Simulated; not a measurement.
**CH5NOSi: single points with varied inputs**

How do the results and run time of CH5NOSi respond when the settings are drawn wide?

Method: the settings change from run to run; program: unnamed code, Gaussian basis.

**1. The geometry**

The geometry comes from an earlier relaxation with PBE0-D4 in a triple-zeta def2 set; it is a stationary point, not always the lowest conformer.

SMILES `C1N[SiH2]O1`, 9 atoms, charge 0, spin multiplicity 1.

Atoms are counted from 1 here; the program's logs count them from 0.

Bond lengths: C1–N2 1.468 Å, C1–O4 1.436 Å, C1–H5 1.095 Å, C1–H6 1.097 Å, N2–Si3 1.726 Å, N2–H7 1.006 Å, Si3–O4 1.668 Å, Si3–H8 1.491 Å, Si3–H9 1.484 Å. Angles: N2–C1–O4 99.7°, N2–C1–H5 113.1°, N2–C1–H6 113.7°, O4–C1–H5 109.5°, O4–C1–H6 110.7°, H5–C1–H6 109.7°, C1–N2–Si3 87.4°, C1–N2–H7 118.3°, Si3–N2–H7 129.6°, N2–Si3–O4 81.7°, N2–Si3–H8 118.1°, N2–Si3–H9 117.7°, O4–Si3–H8 115.5°, O4–Si3–H9 114.4°, H8–Si3–H9 107.9°, C1–O4–Si3 90.7°.

Geometry (Å):

```xyz
9
charge 0, multiplicity 1
C    -0.8008    0.7296    0.1217
N    -0.0908    0.0390   -0.9612
Si    0.7272   -0.8671    0.2595
O    -0.3208   -0.0237    1.2461
H    -1.8897    0.6307    0.0539
H    -0.5316    1.7885    0.2206
H     0.2873    0.5918   -1.7113
H     2.1762   -0.5966    0.4808
H     0.5315   -2.3385    0.2729
```

**2. rPW86-PBE/def2-TZVPD**

This run has multiplicity 3, a grid of angular degree 23, high accuracy.

Contents of in.yaml:

```yaml
crystal:
  periodic: [false, false, false]
  atoms:
    - {symbol: C, position_ang: [-0.800821, 0.729622, 0.121725]}
    - {symbol: N, position_ang: [-0.090764, 0.038960, -0.961183]}
    - {symbol: Si, position_ang: [0.727212, -0.867051, 0.259505]}
    - {symbol: O, position_ang: [-0.320789, -0.023690, 1.246060]}
    - {symbol: H, position_ang: [-1.889661, 0.630652, 0.053917]}
    - {symbol: H, position_ang: [-0.531625, 1.788521, 0.220586]}
    - {symbol: H, position_ang: [0.287348, 0.591764, -1.711296]}
    - {symbol: H, position_ang: [2.176211, -0.596611, 0.480837]}
    - {symbol: H, position_ang: [0.531488, -2.338466, 0.272851]}
basis:
  gaussian: {orbitals: def2-TZVPD, final_grid: {core_spheres: 8, valence_spheres: 7, degree: 23}}
magnetization: {spin_polarized: true, initial_magnetization: 2}
hamiltonian: {xc: {name: rPW86-PBE}}
accuracy: high
output: {forces: true}
```

Started as:

```bash
dft run in.yaml --threads 2 --pin off --events-out ev --progress --plain --max-ram 4352MiB
```

What it wrote, shortened:

```text
Functional definition: rPW86-PBE
  name "rPW86-PBE"
  cite "Murray, Lee & Langreth, J. Chem. Theory Comput. 5, 2754 (2009) doi:10.1021/ct900365q"
  cite "Perdew, Burke & Ernzerhof, Phys. Rev. Lett. 77, 3865 (1996) doi:10.1103/PhysRevLett.77.3865"
  parent pbe
[...]
3398 factors; integrals over basis functions are off by at most 3.5e-9 eV
[...]
mean field -12548.51817556 eV, -461.1495372608 hartree, gradient 2.8e-8 eV, S^2 2.003384; 6 other end points of the search recorded, 0 dependent functions left out
[...]
reference -12548.51819068 eV, -461.1495378165 hartree; 21, 19 occupied and 181, 183 virtual orbitals, 3398 factors
Total energy: -12548.51819068 eV, -461.1495378165 hartree
Atom 0 at    -0.800821     0.729622     0.121725 Å, force    -0.726751     0.503450    -0.299187 eV/Å
Atom 1 at    -0.090764     0.038960    -0.961183 Å, force    -1.103537     1.612791    -0.142539 eV/Å
Atom 2 at     0.727212    -0.867051     0.259505 Å, force     3.213084    -3.599748     0.435815 eV/Å
Atom 3 at    -0.320789    -0.023690     1.246060 Å, force    -1.058537     0.879139     0.766042 eV/Å
Atom 4 at    -1.889661     0.630652     0.053917 Å, force    -0.293205     0.115083    -0.036747 eV/Å
Atom 5 at    -0.531625     1.788521     0.220586 Å, force    -0.033493     0.244659    -0.107609 eV/Å
Atom 6 at     0.287348     0.591764    -1.711296 Å, force     0.053271     0.108473    -0.701370 eV/Å
Atom 7 at     2.176211    -0.596611     0.480837 Å, force     0.075313     0.240796     0.048735 eV/Å
Atom 8 at     0.531488    -2.338466     0.272851 Å, force    -0.126146    -0.104644     0.036861 eV/Å
Dipole moment:    -0.350088     0.594689    -0.326691 e Å
```

Wall time 24 s (2 threads of Arm Neoverse V1, shared host); peak memory 1.1 GiB.

Largest force 4.845 eV/Å, dipole 3.67 D, ⟨S²⟩ 2.003.

**3. SVWN5/aug-cc-pVTZ**

Options: charge -1, multiplicity 2, restricted open-shell orbitals, relativity set to none.

Changes to in.yaml since step 2:

```diff
@@ -13,6 +13,5 @@
 basis:
-  gaussian: {orbitals: def2-TZVPD, final_grid: {core_spheres: 8, valence_spheres: 7, degree: 23}}
-magnetization: {spin_polarized: true, initial_magnetization: 2}
-hamiltonian: {xc: {name: rPW86-PBE}}
-accuracy: high
-output: {forces: true}
+  gaussian: {orbitals: aug-cc-pVTZ}
+total_charge: -1
+magnetization: {spin_polarized: false, initial_magnetization: 1}
+hamiltonian: {xc: {name: SVWN5}, pseudopotentials: {relativity: none}}
```

The command is unchanged.

What it wrote, shortened:

```text
Functional definition: SVWN5
  name "SVWN5"
  cite "Dirac, Proc. Camb. Phil. Soc. 26, 376 (1930) doi:10.1017/S0305004100016108"
  cite "Slater, Phys. Rev. 81, 385 (1951) doi:10.1103/PhysRev.81.385"
  cite "Vosko, Wilk & Nusair, Can. J. Phys. 58, 1200 (1980) doi:10.1139/p80-159"
[...]
1275 factors; their error is unknown
[...]
mean field -12467.20574720 eV, -458.1613606341 hartree, gradient 9.5e-6 eV, S^2 0.750000; 12 other end points of the search recorded, 0 dependent functions left out
reference -12467.20578815 eV, -458.1613621391 hartree; 21, 20 occupied and 282, 283 virtual orbitals, 1275 factors
Total energy: -12467.20578815 eV, -458.1613621391 hartree
```

Run time: 23 s. Hardware: 2 threads of Arm Neoverse V1, shared host; peak memory 0.91 GiB.

**4. LC-wPBE/STO-3G**

This run has relativity set to none, high accuracy.

Changes to in.yaml since step 3:

```diff
@@ -13,5 +13,5 @@
 basis:
-  gaussian: {orbitals: aug-cc-pVTZ}
-total_charge: -1
-magnetization: {spin_polarized: false, initial_magnetization: 1}
-hamiltonian: {xc: {name: SVWN5}, pseudopotentials: {relativity: none}}
+  gaussian: {orbitals: STO-3G}
+hamiltonian: {xc: {name: LC-wPBE}, pseudopotentials: {relativity: none}}
+accuracy: high
+output: {forces: true}
```

Same command.

What it wrote, shortened:

```text
Functional definition: LC-wPBE
  name "LC-wPBE"
  cite "Vydrov & Scuseria, J. Chem. Phys. 125, 234109 (2006) doi:10.1063/1.2409292"
  cite "Heyd & Scuseria, J. Chem. Phys. 120, 7274 (2004) doi:10.1063/1.1668634"
  cite "Ernzerhof & Perdew, J. Chem. Phys. 109, 3313 (1998) doi:10.1063/1.476928"
  cite "Perdew, Burke & Ernzerhof, Phys. Rev. Lett. 77, 3865 (1996) doi:10.1103/PhysRevLett.77.3865"
  parent pbe
[...]
615 factors; integrals over basis functions are off by at most 3.9e-9 eV
275 factors; integrals over basis functions are off by at most 8.2e-10 eV
[...]
mean field -12374.38742032 eV, -454.7503500358 hartree, gradient 6.1e-8 eV, S^2 0.000000; 0 other end points of the search recorded, 0 dependent functions left out
[...]
reference -12374.38742032 eV, -454.7503500358 hartree; 20, 20 occupied and 9, 9 virtual orbitals, 615 factors
Total energy: -12374.38742032 eV, -454.7503500358 hartree
Atom 0 at    -0.800821     0.729622     0.121725 Å, force    -0.560510     0.669776    -0.287263 eV/Å
Atom 1 at    -0.090764     0.038960    -0.961183 Å, force    -0.358526    -1.282721     0.045799 eV/Å
Atom 2 at     0.727212    -0.867051     0.259505 Å, force     2.668626    -2.375146    -0.663868 eV/Å
Atom 3 at    -0.320789    -0.023690     1.246060 Å, force    -0.712781     0.223871     2.394990 eV/Å
Atom 4 at    -1.889661     0.630652     0.053917 Å, force    -0.829714     0.272670    -0.130121 eV/Å
Atom 5 at    -0.531625     1.788521     0.220586 Å, force    -0.069759     0.829140    -0.058325 eV/Å
Atom 6 at     0.287348     0.591764    -1.711296 Å, force     0.636502     0.920587    -1.055772 eV/Å
Atom 7 at     2.176211    -0.596611     0.480837 Å, force    -0.959488    -0.204713    -0.180720 eV/Å
Atom 8 at     0.531488    -2.338466     0.272851 Å, force     0.185649     0.946534    -0.064721 eV/Å
Dipole moment:     0.303945     0.067861    -0.180846 e Å
```

Wall time 2.2 s (2 threads of Arm Neoverse V1, shared host).

Largest force 3.634 eV/Å, dipole 1.73 D.

**5. LC-wPBE/aug-cc-pVTZ**

Changes to in.yaml since step 4:

```diff
@@ -13,5 +13,4 @@
 basis:
-  gaussian: {orbitals: STO-3G}
-hamiltonian: {xc: {name: LC-wPBE}, pseudopotentials: {relativity: none}}
-accuracy: high
+  gaussian: {orbitals: aug-cc-pVTZ}
+hamiltonian: {xc: {name: LC-wPBE}}
 output: {forces: true}
```

Same command.

What it wrote, shortened:

```text
Functional definition: LC-wPBE
  name "LC-wPBE"
  cite "Vydrov & Scuseria, J. Chem. Phys. 125, 234109 (2006) doi:10.1063/1.2409292"
  cite "Heyd & Scuseria, J. Chem. Phys. 120, 7274 (2004) doi:10.1063/1.1668634"
  cite "Ernzerhof & Perdew, J. Chem. Phys. 109, 3313 (1998) doi:10.1063/1.476928"
  cite "Perdew, Burke & Ernzerhof, Phys. Rev. Lett. 77, 3865 (1996) doi:10.1103/PhysRevLett.77.3865"
  parent pbe
[...]
1275 factors; their error is unknown
645 factors; integrals over basis functions are off by at most 3.8e-5 eV
[...]
mean field -12530.48250907 eV, -460.4867387424 hartree, gradient 1.4e-5 eV, S^2 0.000000; 0 other end points of the search recorded, 0 dependent functions left out
[...]
reference -12530.48250908 eV, -460.4867387427 hartree; 20, 20 occupied and 283, 283 virtual orbitals, 1275 factors
Total energy: -12530.48250908 eV, -460.4867387427 hartree
Atom 0 at    -0.800821     0.729622     0.121725 Å, force    -0.126018     0.064206    -0.016548 eV/Å
Atom 1 at    -0.090764     0.038960    -0.961183 Å, force     0.012337     0.132389    -0.022474 eV/Å
Atom 2 at     0.727212    -0.867051     0.259505 Å, force     0.173219    -0.223347    -0.034979 eV/Å
Atom 3 at    -0.320789    -0.023690     1.246060 Å, force    -0.082944     0.124304     0.046142 eV/Å
Atom 4 at    -1.889661     0.630652     0.053917 Å, force     0.099235     0.006227     0.003200 eV/Å
Atom 5 at    -0.531625     1.788521     0.220586 Å, force    -0.008198    -0.099466    -0.011125 eV/Å
Atom 6 at     0.287348     0.591764    -1.711296 Å, force    -0.033812    -0.040816     0.050365 eV/Å
Atom 7 at     2.176211    -0.596611     0.480837 Å, force    -0.046162     0.002334    -0.014997 eV/Å
Atom 8 at     0.531488    -2.338466     0.272851 Å, force     0.012344     0.034170     0.000416 eV/Å
Dipole moment:     0.176607     0.178650    -0.307202 e Å
```

Wall time 8.5 s (2 threads of Arm Neoverse V1, shared host); peak memory 0.81 GiB.

Largest force 0.285 eV/Å, dipole 1.91 D.

**6. wB97X/aug-cc-pVTZ**

Options: charge -1, multiplicity 2.

Changes to in.yaml since step 5:

```diff
@@ -14,3 +14,5 @@
   gaussian: {orbitals: aug-cc-pVTZ}
-hamiltonian: {xc: {name: LC-wPBE}}
+total_charge: -1
+magnetization: {spin_polarized: true, initial_magnetization: 1}
+hamiltonian: {xc: {name: wB97X}}
 output: {forces: true}
```

Same command.

What it wrote, shortened:

```text
Functional definition: wB97X
  name "wB97X"
  cite "Chai & Head-Gordon, J. Chem. Phys. 128, 084106 (2008) doi:10.1063/1.2834918"
  cite "Becke, J. Chem. Phys. 107, 8554 (1997) doi:10.1063/1.475007"
[...]
  # The coefficients of nought are those of the uniform gas.
[...]
      + exact_x_lr(omega)
[...]
      + integral(e_c_pw_opposite_spin*poly(b97_u_opposite, 1, cos1, cos2, cos3, cos4))
1278 factors; their error is unknown
463 factors; integrals over basis functions are off by at most 1.6e-5 eV
[...]
a density is far from that of the atoms, so the factors are made again for it
1752 factors; integrals over basis functions are off by at most 1.2e-3 eV
467 factors; integrals over basis functions are off by at most 1.6e-5 eV
mean field -12533.73567929 eV, -460.6062905428 hartree, gradient 3.3e-6 eV, S^2 0.750457; 0 other end points of the search recorded, 0 dependent functions left out
[...]
Total energy: -12533.73568163 eV, -460.6062906289 hartree
Atom 0 at    -0.800821     0.729622     0.121725 Å, force    -0.112290     0.255612    -0.199217 eV/Å
Atom 1 at    -0.090764     0.038960    -0.961183 Å, force    -0.124178    -0.039547     0.198719 eV/Å
Atom 2 at     0.727212    -0.867051     0.259505 Å, force     0.432411    -0.019730    -0.529268 eV/Å
Atom 3 at    -0.320789    -0.023690     1.246060 Å, force    -0.183984     0.017958     0.466670 eV/Å
Atom 4 at    -1.889661     0.630652     0.053917 Å, force     0.037011     0.004448     0.007297 eV/Å
Atom 5 at    -0.531625     1.788521     0.220586 Å, force    -0.017719    -0.097362    -0.032235 eV/Å
Atom 6 at     0.287348     0.591764    -1.711296 Å, force     0.053194     0.010876    -0.084101 eV/Å
Atom 7 at     2.176211    -0.596611     0.480837 Å, force    -0.075070    -0.074458     0.109121 eV/Å
Atom 8 at     0.531488    -2.338466     0.272851 Å, force    -0.009376    -0.057796     0.063013 eV/Å
Dipole moment:    -0.863147    -1.088729     2.071788 e Å
```

Run time: 7.4 min. Hardware: 2 threads of Arm Neoverse V1, shared host; peak memory 1.8 GiB.

Largest force 0.684 eV/Å, ⟨S²⟩ 0.750.

**7. wB97X/def2-SVPD**

Set apart from the defaults: atoms shaken by 0.03 Å, relativity set to none, the search for lower states set to full.

Contents of in.yaml:

```yaml
crystal:
  periodic: [false, false, false]
  atoms:
    - {symbol: C, position_ang: [-0.768494, 0.763360, 0.182435]}
    - {symbol: N, position_ang: [-0.110642, 0.005503, -0.940694]}
    - {symbol: Si, position_ang: [0.712031, -0.846314, 0.286016]}
    - {symbol: O, position_ang: [-0.366329, -0.027719, 1.303814]}
    - {symbol: H, position_ang: [-1.924259, 0.575362, 0.059680]}
    - {symbol: H, position_ang: [-0.534133, 1.755605, 0.224014]}
    - {symbol: H, position_ang: [0.313745, 0.592744, -1.668001]}
    - {symbol: H, position_ang: [2.207180, -0.582764, 0.456884]}
    - {symbol: H, position_ang: [0.481529, -2.367724, 0.284911]}
basis:
  gaussian: {orbitals: def2-SVPD}
hamiltonian: {xc: {name: wB97X}, pseudopotentials: {relativity: none}}
scf: {lower_state_search: full}
```

The command is unchanged.

What it wrote, shortened:

```text
Functional definition: wB97X
  name "wB97X"
  cite "Chai & Head-Gordon, J. Chem. Phys. 128, 084106 (2008) doi:10.1063/1.2834918"
  cite "Becke, J. Chem. Phys. 107, 8554 (1997) doi:10.1063/1.475007"
[...]
  # The coefficients of nought are those of the uniform gas.
[...]
      + exact_x_lr(omega)
[...]
      + integral(e_c_pw_opposite_spin*poly(b97_u_opposite, 1, cos1, cos2, cos3, cos4))
1086 factors; their error is unknown
463 factors; integrals over basis functions are off by at most 1.1e-5 eV
[...]
mean field -12526.07669281 eV, -460.3248279809 hartree, gradient 1.6e-5 eV, S^2 0.000000; 0 other end points of the search recorded, 0 dependent functions left out
reference -12526.07665720 eV, -460.3248266725 hartree; 20, 20 occupied and 107, 107 virtual orbitals, 1086 factors
Total energy: -12526.07665720 eV, -460.3248266725 hartree
```

It took 5.5 s on 2 threads of Arm Neoverse V1, shared host.

**8. rPW86-PBE/STO-3G**

This run has charge -1, multiplicity 2, high accuracy.

Contents of in.yaml:

```yaml
crystal:
  periodic: [false, false, false]
  atoms:
    - {symbol: C, position_ang: [-0.800821, 0.729622, 0.121725]}
    - {symbol: N, position_ang: [-0.090764, 0.038960, -0.961183]}
    - {symbol: Si, position_ang: [0.727212, -0.867051, 0.259505]}
    - {symbol: O, position_ang: [-0.320789, -0.023690, 1.246060]}
    - {symbol: H, position_ang: [-1.889661, 0.630652, 0.053917]}
    - {symbol: H, position_ang: [-0.531625, 1.788521, 0.220586]}
    - {symbol: H, position_ang: [0.287348, 0.591764, -1.711296]}
    - {symbol: H, position_ang: [2.176211, -0.596611, 0.480837]}
    - {symbol: H, position_ang: [0.531488, -2.338466, 0.272851]}
basis:
  gaussian: {orbitals: STO-3G}
total_charge: -1
magnetization: {spin_polarized: true, initial_magnetization: 1}
hamiltonian: {xc: {name: rPW86-PBE}}
accuracy: high
```

Same command.

What it wrote:

```text
Functional definition: rPW86-PBE
  name "rPW86-PBE"
  cite "Murray, Lee & Langreth, J. Chem. Theory Comput. 5, 2754 (2009) doi:10.1021/ct900365q"
  cite "Perdew, Burke & Ernzerhof, Phys. Rev. Lett. 77, 3865 (1996) doi:10.1103/PhysRevLett.77.3865"
  parent pbe
  exchange = rpw86_x
  correlation = pbe_c
615 factors; integrals over basis functions are off by at most 3.9e-9 eV
mean field evaluation 1: about -12383.0338 eV, gradient 2.2e1 eV
mean field evaluation 2: about -12377.6134 eV, gradient 3.9e1 eV
mean field evaluation 4: about -12387.8785 eV, gradient 4.0e0 eV
mean field evaluation 8: about -12387.9314 eV, gradient 3.1e-1 eV
mean field evaluation 16: about -12387.9323 eV, gradient 1.1e-5 eV
mean field -12387.93229314 eV, -455.2481149307 hartree, gradient 6.3e-9 eV, S^2 0.752266; 1 other end points of the search recorded, 0 dependent functions left out
reference -12387.93230226 eV, -455.2481152661 hartree; 21, 20 occupied and 8, 9 virtual orbitals, 615 factors
Total energy: -12387.93230226 eV, -455.2481152661 hartree
```

Run time: 7.5 s. Hardware: 2 threads of Arm Neoverse V1, shared host; peak memory 0.43 GiB.

⟨S²⟩ 0.752.

**9. B2GP-PLYP/def2-mTZVP**

Options: finite nuclei, a point charge of 2.00 e beside it, high accuracy.

Changes to in.yaml since step 8:

```diff
@@ -13,6 +13,4 @@
 basis:
-  gaussian: {orbitals: STO-3G}
-total_charge: -1
-magnetization: {spin_polarized: true, initial_magnetization: 1}
-hamiltonian: {xc: {name: rPW86-PBE}}
+  gaussian: {orbitals: def2-mTZVP, nuclear_model: gaussian, point_charges: [{charge: 2.00, position_ang: [6.031, 0.315, 0.212]}]}
+hamiltonian: {xc: {name: B2GP-PLYP}}
 accuracy: high
```

Launched as before.

What it wrote, shortened:

```text
Functional definition: B2GP-PLYP
  name "B2GP-PLYP"
  cite "Karton, Tarnopolsky, Lamère, Schatz & Martin, J. Phys. Chem. A 112, 12868 (2008) doi:10.1021/jp801805p"
  cite "Becke, Phys. Rev. A 38, 3098 (1988) doi:10.1103/PhysRevA.38.3098"
  cite "Lee, Yang & Parr, Phys. Rev. B 37, 785 (1988) doi:10.1103/PhysRevB.37.785"
[...]
2050 factors; integrals over basis functions are off by at most 3.9e-9 eV
[...]
mean field -12518.26936397 eV, -460.0379139381 hartree, gradient 1.9e-8 eV, S^2 0.000000; 0 other end points of the search recorded, 0 dependent functions left out
8 core orbitals not correlated: weight in the atoms' cores, before any rotation towards them, 1.000 or more for the frozen orbitals, at most 0.000 for the correlated occupied ones
reference -12518.26938395 eV, -460.0379146723 hartree; 12, 12 occupied and 79, 79 virtual orbitals, 2050 factors
second order -18.49141589 eV of doubles, -0.00000000 eV of singles
Total energy: -12524.92629367 eV, -460.2825515924 hartree
```

Wall time 6.5 s (2 threads of Arm Neoverse V1, shared host).

**10. revPBE/aug-cc-pVTZ**

Options: unrestricted orbitals, density fitting with cc-pVTZ-jkfit, relativity set to none.

Changes to in.yaml since step 9:

```diff
@@ -13,4 +13,4 @@
 basis:
-  gaussian: {orbitals: def2-mTZVP, nuclear_model: gaussian, point_charges: [{charge: 2.00, position_ang: [6.031, 0.315, 0.212]}]}
-hamiltonian: {xc: {name: B2GP-PLYP}}
-accuracy: high
+  gaussian: {orbitals: aug-cc-pVTZ, fitting: {mean_field: cc-pVTZ-jkfit}}
+magnetization: {spin_polarized: true, initial_magnetization: 0}
+hamiltonian: {xc: {name: revPBE}, pseudopotentials: {relativity: none}}
```

Launched as before.

What it wrote:

```text
Functional definition: revPBE
  name "revPBE"
  cite "Zhang & Yang, Phys. Rev. Lett. 80, 890 (1998) doi:10.1103/PhysRevLett.80.890"
  cite "Perdew, Burke & Ernzerhof, Phys. Rev. Lett. 77, 3865 (1996) doi:10.1103/PhysRevLett.77.3865"
  parameter kappa = 1.245
  parameter beta = 0.06672455060314922
  exchange = pbe_x(kappa = kappa, mu = beta*pi^2/3)
  correlation = pbe_c(beta = beta)
508 factors; integrals over basis functions are off by at most 7.4e-1 eV
mean field evaluation 1: about -12520.1539 eV, gradient 5.6e1 eV
mean field evaluation 2: about -12427.7998 eV, gradient 1.3e2 eV
mean field evaluation 4: about -12532.2730 eV, gradient 6.7e0 eV
mean field evaluation 8: about -12532.4643 eV, gradient 6.0e-2 eV
mean field evaluation 16: about -12532.4640 eV, gradient 5.2e-5 eV
mean field -12532.46397057 eV, -460.5595561094 hartree, gradient 5.2e-5 eV, S^2 0.000000; 0 other end points of the search recorded, 0 dependent functions left out
reference -12532.46404885 eV, -460.5595589858 hartree; 20, 20 occupied and 283, 283 virtual orbitals, 508 factors
Total energy: -12532.46404885 eV, -460.5595589858 hartree
```

Run time: 8.5 s. Hardware: 2 threads of Arm Neoverse V1, shared host; peak memory 0.51 GiB.

⟨S²⟩ 0.000.

**11. All runs side by side**

```
               level  charge  multiplicity               geometry  functions  energy (eV)     time
rPW86-PBE/def2-TZVPD       0             3                relaxed        202   -12548.518     24 s
   SVWN5/aug-cc-pVTZ      -1             2                relaxed        303   -12467.206     23 s
      LC-wPBE/STO-3G       0             1                relaxed         29   -12374.387    2.2 s
 LC-wPBE/aug-cc-pVTZ       0             1                relaxed        303   -12530.483    8.5 s
   wB97X/aug-cc-pVTZ      -1             2                relaxed        303   -12533.736  7.4 min
     wB97X/def2-SVPD       0             1                 shaken        127   -12526.077    5.5 s
    rPW86-PBE/STO-3G      -1             2                relaxed         29   -12387.932    7.5 s
B2GP-PLYP/def2-mTZVP       0             1  relaxed, point charge         99   -12524.926    6.5 s
  revPBE/aug-cc-pVTZ       0             1                relaxed        303   -12532.464    8.5 s
```

**12. Summary of results**

| quantity | value |
| --- | --- |
| runs | 9 |
| quickest | LC-wPBE/STO-3G, 2.2 s |
| slowest | wB97X/aug-cc-pVTZ, 7.4 min |
| spread of total energies, same state and geometry | 158.1 eV |
| dipole, same state and geometry | 1.73 to 1.91 D |

What this shows: Run time spans a factor of 205, from LC-wPBE/STO-3G to wB97X/aug-cc-pVTZ. The jobs differ in tasks and options as well as level. The totals spread over 158 eV; they can't be compared across methods or bases. At the PBE0-D4/def2-TZVP geometry and in the same state, runs without warnings or point charges leave forces up to 3.63 eV/Å (LC-wPBE/STO-3G).
